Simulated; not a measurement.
# TiC: a strain scan and further scans, part 2 of 2

The task, for TiC: see how energy and stress answer to the strain pattern (1, -1, 0, 0, 0, 0) and see how energy and stress answer to the strain pattern (0, 0, 0, 1, 0, 0).

DFT r2SCAN, scalar-relativistic, plane waves, PAW. The steps go on from the part before.

### Step 10. ε = -0.0600

Input file input.yaml:

```yaml
crystal:
  lattice:
    - [0.0, 2.09908, 2.09908]
    - [2.164, -0.06492, 2.164]
    - [2.164, 2.164, -0.06492]
  atoms:
    - { symbol: Ti, position: [0.0, 0.0, 0.0] }
    - { symbol: C, position: [0.5, 0.5, 0.5] }
basis:
  ecutwfc: 500
kpoints:
  mp_grid: { grid: [24, 24, 24] }
hamiltonian:
  xc: r2scan
scf:
  occupations: { method: gaussian, width: 0.15 }
output:
  forces: true
  stress: true
  eigenvalues: true
```

Command:

```bash
$ dft run input.yaml --threads 1 --pin off --max-ram 2560MiB --backend cpu --events-out ev --progress --plain --runs-dir out
```

Output, cut to the lines that bear on the results:

```text
Warning: RAYON_NUM_THREADS=1 ignored (pool sized by the plan → 1); use --threads N
[...]
Pseudopotentials: kind: paw
Pseudopotential: Ti, paw, valence charge 12, recommended cutoff 500 eV (meta_gga), Ti.paw
Pseudopotential: C, paw, valence charge 4, recommended cutoff 500 eV (meta_gga), C.paw
Functional definition: r2SCAN
[...]
Crystal: 2 atoms, lattice volume = 20.249 Å³
Basis set: ecut = 500 eV, 531 PW (Γ), exchange–correlation on 96×96×96 points (64 copies of the dense FFT grid, shifted against one another)
Bands: 12, of which v1, the nominal top of the filled ones, is band 8 counted from 1 (7 counted from 0)
Symmetry: 8 space group operations
Space group: Immm (ITA 71), of the structure as read, at distance tolerance 2.7e-5 Å
k-points: 1963 of 13824
[...]
SCF iter   1: F=—  HF=-2757.918812 eV  |F-HF|=—  |Δ(HF+E_count)|=         —  Δρ=1.83e-2  dr2=7.27e-2  dr2_τ=1.38e-1  ethr=1.77e-3  ⟨swp⟩=4.5  Hψ=122125  notcnv=0
[...]
SCF iter   6: F=-2757.974036 eV  HF=-2757.974036 eV  |F-HF|=3.50e-9  |Δ(HF+E_count)|=   8.16e-7  Δρ=1.88e-5  dr2=6.00e-8  dr2_τ=5.87e-9  ethr=6.25e-10  ⟨swp⟩=3.7  Hψ=101788  notcnv=0
[...]
SCF converged after 6 iterations
Free energy (F): -2757.974036 eV
[...]
E sigma→0 (E₀):  -2757.972628 eV
Entropy (-TS):   -0.002817 eV (-1.409 meV/atom)
Fermi energy:    14.845009 eV
[...]
--- Forces (eV/Å), atoms counted from 1 ---
  atom   1  Ti     0.00000000     0.00000000    -0.00000000
  atom   2  C     -0.00000000     0.00000000     0.00000000
[...]
--- Stress (GPa, compression-positive) ---
        0.095354       0.000000       0.000000
        0.000000       0.257160      11.235572
        0.000000      11.235572       0.257160
  P = ⅓ Tr σ = 0.2032 GPa (2.032 kbar)
--- Band table (eV; the first three rows and the last of 1963) ---
  k-point 0: bands = ["-44.1812", "-19.1641", "-19.1467", "-19.1214", "1.5446", "15.3736", "15.5883", "15.9554", "16.2201", "16.4608", "16.5817", "16.5870"]
[...]
```

It took 1.9 min on 1 thread of Intel Xeon at 2.50GHz (Skylake/Cascade Lake), shared host; peak memory 0.91 GiB.

### Step 11. At ε = 0.0450

Changes to input.yaml since step 10:

```diff
@@ -2,5 +2,5 @@
   lattice:
-    - [0.0, 2.09908, 2.09908]
-    - [2.164, -0.06492, 2.164]
-    - [2.164, 2.164, -0.06492]
+    - [0.0, 2.21269, 2.21269]
+    - [2.164, 0.04869, 2.164]
+    - [2.164, 2.164, 0.04869]
   atoms:
```

Command:

```bash
$ dft run input.yaml --threads 1 --pin off --max-ram 2560MiB --backend cpu --events-out ev --progress --plain --runs-dir out
```

Output, cut to the lines that bear on the results:

```text
Warning: RAYON_NUM_THREADS=1 ignored (pool sized by the plan → 1); use --threads N
[...]
Pseudopotentials: kind: paw
Pseudopotential: Ti, paw, valence charge 12, recommended cutoff 500 eV (meta_gga), Ti.paw
Pseudopotential: C, paw, valence charge 4, recommended cutoff 500 eV (meta_gga), C.paw
Functional definition: r2SCAN
[...]
Crystal: 2 atoms, lattice volume = 20.257 Å³
Basis set: ecut = 500 eV, 531 PW (Γ), exchange–correlation on 96×96×96 points (64 copies of the dense FFT grid, shifted against one another)
Bands: 12, of which v1, the nominal top of the filled ones, is band 8 counted from 1 (7 counted from 0)
Symmetry: 8 space group operations
Space group: Immm (ITA 71), of the structure as read, at distance tolerance 2.7e-5 Å
k-points: 1963 of 13824
[...]
SCF iter   1: F=—  HF=-2757.937807 eV  |F-HF|=—  |Δ(HF+E_count)|=         —  Δρ=1.84e-2  dr2=7.37e-2  dr2_τ=1.38e-1  ethr=1.77e-3  ⟨swp⟩=4.5  Hψ=122085  notcnv=0
[...]
SCF iter   6: F=-2757.992717 eV  HF=-2757.992717 eV  |F-HF|=2.55e-9  |Δ(HF+E_count)|=   8.46e-7  Δρ=1.82e-5  dr2=5.31e-8  dr2_τ=5.63e-9  ethr=6.25e-10  ⟨swp⟩=3.8  Hψ=103918  notcnv=0
[...]
SCF converged after 6 iterations
Free energy (F): -2757.992717 eV
[...]
E sigma→0 (E₀):  -2757.991299 eV
Entropy (-TS):   -0.002836 eV (-1.418 meV/atom)
Fermi energy:    14.823973 eV
[...]
--- Forces (eV/Å), atoms counted from 1 ---
  atom   1  Ti     0.00000000     0.00000000     0.00000000
  atom   2  C     -0.00000000     0.00000000    -0.00000000
[...]
--- Stress (GPa, compression-positive) ---
        0.051007       0.000000       0.000000
        0.000000       0.115081      -8.441298
        0.000000      -8.441298       0.115081
  P = ⅓ Tr σ = 0.0937 GPa (0.937 kbar)
--- Band table (eV; the first three rows and the last of 1963) ---
  k-point 0: bands = ["-44.1915", "-19.1705", "-19.1567", "-19.1388", "1.5413", "15.4345", "15.6088", "15.8705", "16.2751", "16.4634", "16.5585", "16.5622"]
[...]
```

It took 2 min on 1 thread of Intel Xeon at 2.50GHz (Skylake/Cascade Lake), shared host; peak memory 0.92 GiB.

### Step 12. ε = -0.0300

Changes to input.yaml since step 11:

```diff
@@ -2,5 +2,5 @@
   lattice:
-    - [0.0, 2.21269, 2.21269]
-    - [2.164, 0.04869, 2.164]
-    - [2.164, 2.164, 0.04869]
+    - [0.0, 2.13154, 2.13154]
+    - [2.164, -0.03246, 2.164]
+    - [2.164, 2.164, -0.03246]
   atoms:
@@ -20 +20,5 @@
   eigenvalues: true
+  write_density: true
+  write_potential: true
+  elf: true
+  volumetric_format: npy
```

Command:

```bash
$ dft run input.yaml --threads 1 --pin off --max-ram 2560MiB --backend cpu --events-out ev --progress --plain --runs-dir out
```

Output:

```text
Warning: RAYON_NUM_THREADS=1 ignored (pool sized by the plan → 1); use --threads N
Engine: dft, x86_64-unknown-linux-gnu
Pseudopotentials: kind: paw
Pseudopotential: Ti, paw, valence charge 12, recommended cutoff 500 eV (meta_gga), Ti.paw
Pseudopotential: C, paw, valence charge 4, recommended cutoff 500 eV (meta_gga), C.paw
Functional definition: r2SCAN
  parameter k0 = 0.174
  parameter k1 = 0.065
  parameter a1 = 4.9479
  exchange = r2scan_x(k0 = k0, k1 = k1, a1 = a1)
  correlation = r2scan_c
Crystal: 2 atoms, lattice volume = 20.263 Å³
Basis set: ecut = 500 eV, 531 PW (Γ), exchange–correlation on 96×96×96 points (64 copies of the dense FFT grid, shifted against one another)
Bands: 12, of which v1, the nominal top of the filled ones, is band 8 counted from 1 (7 counted from 0)
Symmetry: 8 space group operations
Space group: Immm (ITA 71), of the structure as read, at distance tolerance 2.7e-5 Å
k-points: 1963 of 13824
Non-local potential: Ti, projectors of the file, l = 0: 3, l = 1: 2, l = 2: 3, l = 3: 1
Non-local potential: C, projectors of the file, l = 0: 2, l = 1: 2, l = 2: 1
PAW form: soft (Blöchl's): semilocal exchange-correlation on the pseudo side does not see the compensation charge
PAW frozen core: Ti, regenerated for the run's functional (the file was generated under x = pbe(κ = 0.804, μ = 0.2195149727645171), c = pbe(β = 0.06672455060314922))
PAW frozen core: C, regenerated for the run's functional (the file was generated under x = pbe(κ = 0.804, μ = 0.2195149727645171), c = pbe(β = 0.06672455060314922))
PAW one-centre angular grid: Ti, 590 points (default); XC on 160 Gauss nodes
PAW one-centre angular grid: C, 302 points (default); XC on 239 of its mesh's 2573 points in the sphere
Initial density: superposition of atomic densities (neutral atoms: chi_scale 0, normalization atom), corrected by the library's trained network
Initial wavefunctions: pseudopotential atomic-orbital guess
Functional: x = r2scan, c = r2scan; τ floored in thin density (d = 2e-4 eV/Å³)
SCF iter   1: F=—  HF=-2757.951413 eV  |F-HF|=—  |Δ(HF+E_count)|=         —  Δρ=1.85e-2  dr2=7.46e-2  dr2_τ=1.39e-1  ethr=1.77e-3  ⟨swp⟩=4.5  Hψ=122143  notcnv=0
preconditioner: auto → none  [metal: Δε(μ)=0.002 eV  Ē_g=8.591 eV  σ=0.150 eV  W_gap=0.01  n_scr=8 (ndim 8)  ℏωp=23.3 eV  f_vac=0.000  D(μ)=0.25/eV (n_scr^D=0)  sad-step TF]
SCF iter   2: F=—  HF=-2758.003412 eV  |F-HF|=—  |Δ(HF+E_count)|=   5.20e-2  Δρ=6.31e-3  dr2=3.39e-3  dr2_τ=1.67e-3  ethr=4.66e-4  ⟨swp⟩=2.0  Hψ=55030  notcnv=0  defer=6
SCF iter   3: F=—  HF=-2758.005382 eV  |F-HF|=—  |Δ(HF+E_count)|=   1.97e-3  Δρ=3.17e-3  dr2=7.73e-4  dr2_τ=7.10e-5  ethr=2.12e-5  ⟨swp⟩=1.9  Hψ=26339  notcnv=0  defer=6
SCF iter   4: F=—  HF=-2758.006047 eV  |F-HF|=—  |Δ(HF+E_count)|=   6.65e-4  Δρ=7.88e-4  dr2=9.13e-5  dr2_τ=4.59e-6  ethr=4.83e-6  ⟨swp⟩=2.5  Hψ=30927  notcnv=0  defer=6
SCF iter   5: F=—  HF=-2758.006079 eV  |F-HF|=—  |Δ(HF+E_count)|=   3.18e-5  Δρ=1.20e-4  dr2=2.33e-6  dr2_τ=1.04e-7  ethr=5.70e-7  ⟨swp⟩=2.3  Hψ=31668  notcnv=0  defer=6
SCF iter   6: F=-2758.006080 eV  HF=-2758.006080 eV  |F-HF|=7.04e-9  |Δ(HF+E_count)|=   8.71e-7  Δρ=1.78e-5  dr2=4.81e-8  dr2_τ=5.41e-9  ethr=6.25e-10  ⟨swp⟩=6.8  Hψ=143880  notcnv=0
SCF 1 converged in 6 iterations: F = -2758.006080 eV  dr2 = 4.81e-8
SCF converged after 6 iterations
Free energy (F): -2758.006080 eV
Harris-Foulkes:  -2758.006080 eV  (|F-HF|=7.04e-9)
Internal energy: -2758.003180 eV  (E = F + TS)
E sigma→0 (E₀):  -2758.004630 eV
Entropy (-TS):   -0.002900 eV (-1.450 meV/atom)
Fermi energy:    14.807202 eV
--- Per-component energies (eV) ---
  E_band       = -125.172955
  E_kinetic    = 363.012495
  E_local      = -771.148272  (includes V_loc(G=0)·N_el)
  E_nonlocal   = 30.862343
  E_hartree    = 312.457352
  E_xc         = -142.391065
  E_vxc        = -200.854269  (∫ρ·V_xc dr)
  E_paw        = -1156.040892  (= ΣΔE_a)
  E_vpaw       = -184.441038  (= ΣTr[D̂ρ^β])
  E_aug_tail   = 0.000106  (compensation charges beyond the density's cutoff)
  E_vtau       = 12.484177  (kinetic-family band-sum trace: ∫τ·v_τ [+ j·A + Jᵃ·Aᵃ] dr)
  E_ewald      = -1394.477015
  E_core_change = -0.278231  (= ΣΔE_core)
  E_smearing   = -0.002900  (= −TS)
  E_closure    = 0.000000  (closes the sum)
  Σ components = -2758.006080   (vs F -2758.006080, Δ=0.00e0)
--- Forces (eV/Å), atoms counted from 1 ---
  atom   1  Ti    -0.00000000     0.00000000     0.00000000
  atom   2  C      0.00000000     0.00000000    -0.00000000
  max |Σ_I F_I| component: 3.55e-30 eV/Å
--- Stress (GPa, compression-positive) ---
        0.006620       0.000000       0.000000
        0.000000       0.024627       5.639517
        0.000000       5.639517       0.024627
  P = ⅓ Tr σ = 0.0186 GPa (0.186 kbar)
--- Band table (eV; the first three rows and the last of 1963) ---
  k-point 0: bands = ["-44.1991", "-19.1737", "-19.1641", "-19.1528", "1.5390", "15.4985", "15.6240", "15.7891", "16.3346", "16.4654", "16.5417", "16.5437"]
  k-point 1: bands = ["-44.1979", "-19.1808", "-19.1666", "-19.1536", "1.5792", "15.2578", "15.4561", "15.6768", "15.9872", "16.0648", "16.5591", "17.1743"]
  k-point 2: bands = ["-44.1943", "-19.2059", "-19.1695", "-19.1560", "1.6989", "14.7074", "14.9630", "15.1610", "15.9200", "16.0335", "16.8564", "17.9034"]
  k-point 1962: bands = ["-44.0978", "-19.4986", "-19.4518", "-19.3452", "4.4694", "11.3900", "11.5606", "11.8682", "17.7331", "17.8299", "18.5427", "20.0393"]
```

It took 2.5 min on 1 thread of Intel Xeon at 2.50GHz (Skylake/Cascade Lake), shared host; peak memory 0.89 GiB.

The maps below are laid out on this run's own conventional cell (a, b, c = 3.014, 3.106, 4.328 Å).

Density in a lattice plane of the grid's cell (edges 3.01 and 4.33 Å, at 0.000 of the third edge), which holds Ti and C.

Values in e/Å³, 12 rows by 8 columns:
```
 7.77  4.82  0.77  0.20  0.18  0.20  0.76  4.82
 2.15  1.13  0.27  0.15  0.14  0.15  0.28  1.13
 0.56  0.42  0.24  0.15  0.13  0.15  0.24  0.42
 0.93  0.72  0.38  0.20  0.15  0.20  0.38  0.72
 1.62  1.34  0.64  0.28  0.18  0.28  0.64  1.34
 1.60  1.62  0.80  0.32  0.20  0.32  0.80  1.62
 1.62  1.34  0.64  0.28  0.18  0.28  0.64  1.34
 0.93  0.72  0.38  0.20  0.15  0.20  0.38  0.72
 0.56  0.42  0.24  0.15  0.13  0.15  0.24  0.42
 2.15  1.13  0.28  0.15  0.14  0.15  0.27  1.13
 7.77  4.82  0.76  0.20  0.18  0.20  0.77  4.82
10.09  7.61  1.39  0.24  0.20  0.24  1.39  7.61
```
Columns run along the first of these edges and rows up along the second, over one cell in 8 and 12 even steps from the bottom left corner. Atoms in the plane (fractional): Ti at (0.00, 0.00), C at (1.00, 0.50).

ELF in the same plane.

Values, 12 rows by 8 columns:
```
0.45 0.61 0.27 0.08 0.19 0.08 0.27 0.61
0.53 0.35 0.07 0.09 0.17 0.09 0.07 0.35
0.34 0.31 0.26 0.19 0.17 0.19 0.26 0.31
0.77 0.77 0.67 0.37 0.18 0.37 0.67 0.77
0.45 0.70 0.79 0.50 0.21 0.50 0.79 0.70
0.01 0.48 0.79 0.54 0.22 0.54 0.79 0.48
0.45 0.70 0.79 0.50 0.21 0.50 0.79 0.70
0.77 0.77 0.67 0.37 0.18 0.37 0.67 0.77
0.34 0.31 0.26 0.19 0.17 0.19 0.26 0.31
0.53 0.35 0.07 0.09 0.17 0.09 0.07 0.35
0.45 0.61 0.27 0.08 0.19 0.08 0.27 0.61
0.00 0.46 0.44 0.08 0.20 0.08 0.44 0.46
```
Columns run along the first of these edges and rows up along the second, over one cell in 8 and 12 even steps from the bottom left corner. Atoms in the plane (fractional): Ti at (0.00, 0.00), C at (1.00, 0.50).

Both are smooth fields of the valence electrons: close to the nuclei they are not physical.

Outside the cores ELF peaks at 0.81 in the shell around C, 0.8 Å from C.

### Step 13. All points together

The scan, with free energies counted from the undisturbed cell:

| ε | ΔE (meV/atom) | stress on the pattern (GPa) | pressure (GPa) |
| --- | --- | --- | --- |
| -0.0600 | 21.4 | -11.24 | 0.2 |
| -0.0300 | 5.4 | -5.64 | 0.0 |
| 0.0000 | 0.0 | 0.00 | 0.0 |
| 0.0450 | 12.0 | 8.44 | 0.1 |

### Step 14. Results

The summary covers parts 1 to 2.

| quantity | value |
| --- | --- |
| slope of the stress at ε = 0, from the points at -0.0750, 0 and 0.0375 (strain scan, step 3) | 846 GPa |
| slope of the stress at ε = 0, from the points at -0.0300, 0 and 0.0450 (energy and stress against strain, step 9) | 188 GPa |

Strain scan, step 3: from the stress slope, C11 + C22 − 2 C12 is about 846 GPa with the ions clamped; letting the atoms relax could not make it stiffer. The step is wide, so higher orders mix in. The undisturbed cell stays the lowest of the sampled points. Energy and stress against strain, step 9: from the stress slope, C44 is about 188 GPa with the ions clamped; letting the atoms relax could not make it stiffer.
